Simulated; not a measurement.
# CuF2: magnetic states, part 2 of 3

The task, for CuF2: compare magnetic states; the runs are relaxing cell and atoms and single point.

DFT PBEsol, scalar-relativistic, plane waves, PAW.

### 3 Single point: total moment held at 4 μB

input.yaml reads:

```yaml
crystal:
  lattice:
    - [6.64, 0.0, 0.0]
    - [0.0, 4.54, 0.0]
    - [-2.7868682953, 0.0, 4.5589330534]
  atoms:
    - { symbol: Cu, position: [0.0, 0.0, 0.0], spin: 1.0 }
    - { symbol: Cu, position: [0.5, 0.0, 0.0], spin: 1.0 }
    - { symbol: Cu, position: [0.0, 0.5, 0.5], spin: 1.0 }
    - { symbol: Cu, position: [0.5, 0.5, 0.5], spin: 1.0 }
    - { symbol: F, position: [0.128, 0.3, 0.3] }
    - { symbol: F, position: [0.628, 0.3, 0.3] }
    - { symbol: F, position: [0.372, 0.8, 0.2] }
    - { symbol: F, position: [0.872, 0.8, 0.2] }
    - { symbol: F, position: [0.372, 0.7, 0.7] }
    - { symbol: F, position: [0.872, 0.7, 0.7] }
    - { symbol: F, position: [0.128, 0.2, 0.8] }
    - { symbol: F, position: [0.628, 0.2, 0.8] }
magnetization:
  spin_polarized: true
  initial_magnetization: 4
  spin_locking: { lock_magnetization: hard }
scf:
  occupations: { method: gaussian, width: 0.02 }
output:
  forces: true
  stress: true
  populations: true
hamiltonian:
  xc: pbesol
kpoints:
  mp_grid: { grid: [4, 6, 5] }
```

Started as:

```bash
$ dft run input.yaml --threads 4 --pin off --max-ram 12288MiB --backend cpu --events-out ev --progress --plain --runs-dir out
```

The log of the run (excerpt; [...] marks lines left out):

```text
Warning: output.stress: scf.convergence.dr2_threshold = 1e-7 eV (the SCF's general default) is looser than the 1.2e-9 eV advised for a printed stress (1e-10 eV for each atom of the cell: 12). What an SCF threshold leaves in a stress goes as its square root, and in the free energy as the [...]
Warning: RAYON_NUM_THREADS=4 ignored (pool sized by the plan → 4); use --threads N
[...]
Pseudopotentials: kind: paw
Pseudopotential: Cu, paw, valence charge 19, recommended cutoff 420 eV (normal), Cu.paw
Pseudopotential: F, paw, valence charge 7, recommended cutoff 420 eV (normal), F.paw
[...]
       -0.215744      -0.000000      -0.058098
  P = ⅓ Tr σ = 0.1392 GPa (1.392 kbar)
--- Band table (eV; the first three rows and the last of 88) ---
[...]
--- Löwdin populations: 12 sites ---
  site symbol       q [e]    m [muB]
     0     Cu     17.6941     0.6778
     1     Cu     17.6941     0.6778
     2     Cu     17.6941     0.6778
     3     Cu     17.6941     0.6778
     4      F      7.5854     0.1571
     5      F      7.5854     0.1571
     6      F      7.5854     0.1571
     7      F      7.5854     0.1571
     8      F      7.5854     0.1571
     9      F      7.5854     0.1571
    10      F      7.5854     0.1571
    11      F      7.5854     0.1571
  spilling = 0.004098 (of n_electrons = 132.000000)
```

It took 11 s on 4 threads of Intel Xeon 6975P-C (Granite Rapids), shared host; peak memory 1.1 GiB.

Per atom:

```csv
atom,moment in the atom's sphere (μB),Löwdin electrons
Cu1,0.72,17.69
Cu2,0.72,17.69
Cu3,0.72,17.69
Cu4,0.72,17.69
F5,0.13,7.59
F6,0.13,7.59
F7,0.13,7.59
F8,0.13,7.59
F9,0.13,7.59
F10,0.13,7.59
F11,0.13,7.59
F12,0.13,7.59
```

The Löwdin counts miss 0.54 of the 132 electrons, which the atomic orbitals do not span, so they are no charges.

### 4 Single point: moments ++−−

input.yaml, as its differences from that of step 3:

```diff
@@ -8,4 +8,4 @@
     - { symbol: Cu, position: [0.5, 0.0, 0.0], spin: 1.0 }
-    - { symbol: Cu, position: [0.0, 0.5, 0.5], spin: 1.0 }
-    - { symbol: Cu, position: [0.5, 0.5, 0.5], spin: 1.0 }
+    - { symbol: Cu, position: [0.0, 0.5, 0.5], spin: -1.0 }
+    - { symbol: Cu, position: [0.5, 0.5, 0.5], spin: -1.0 }
     - { symbol: F, position: [0.128, 0.3, 0.3] }
@@ -20,4 +20,2 @@
   spin_polarized: true
-  initial_magnetization: 4
-  spin_locking: { lock_magnetization: hard }
 scf:
```

Started as:

```bash
$ dft run input.yaml --threads 4 --pin off --max-ram 12288MiB --backend cpu --events-out ev --progress --plain --runs-dir out
```

The log of the run (excerpt; [...] marks lines left out):

```text
Warning: RAYON_NUM_THREADS=4 ignored (pool sized by the plan → 4); use --threads N
[...]
[... 4 set-up lines as earlier in the session ...]
[...]
Crystal: 12 atoms, lattice volume = 137.432 Å³
[...]
--- Löwdin populations: 12 sites ---
  site symbol       q [e]    m [muB]
     0     Cu     17.7059     0.5587
     1     Cu     17.7059     0.5587
     2     Cu     17.7059    -0.5587
     3     Cu     17.7059    -0.5587
     4      F      7.5804    -0.0011
     5      F      7.5804    -0.0011
     6      F      7.5804     0.0011
     7      F      7.5804     0.0011
     8      F      7.5804    -0.0011
     9      F      7.5804    -0.0011
    10      F      7.5804     0.0011
    11      F      7.5804     0.0011
  spilling = 0.004041 (of n_electrons = 132.000000)
```

Wall time 26 s (4 threads of Intel Xeon 6975P-C (Granite Rapids), shared host); peak memory 1.2 GiB.

By site:

```csv
atom,moment in the atom's sphere (μB),Löwdin electrons
Cu1,0.59,17.71
Cu2,0.59,17.71
Cu3,-0.59,17.71
Cu4,-0.59,17.71
F5,0.00,7.58
F6,0.00,7.58
F7,0.00,7.58
F8,0.00,7.58
F9,0.00,7.58
F10,0.00,7.58
F11,0.00,7.58
F12,0.00,7.58
```

The Löwdin counts miss 0.53 of the 132 electrons, which the atomic orbitals do not span, so they are no charges.

(Continued in part 3 of 3.)
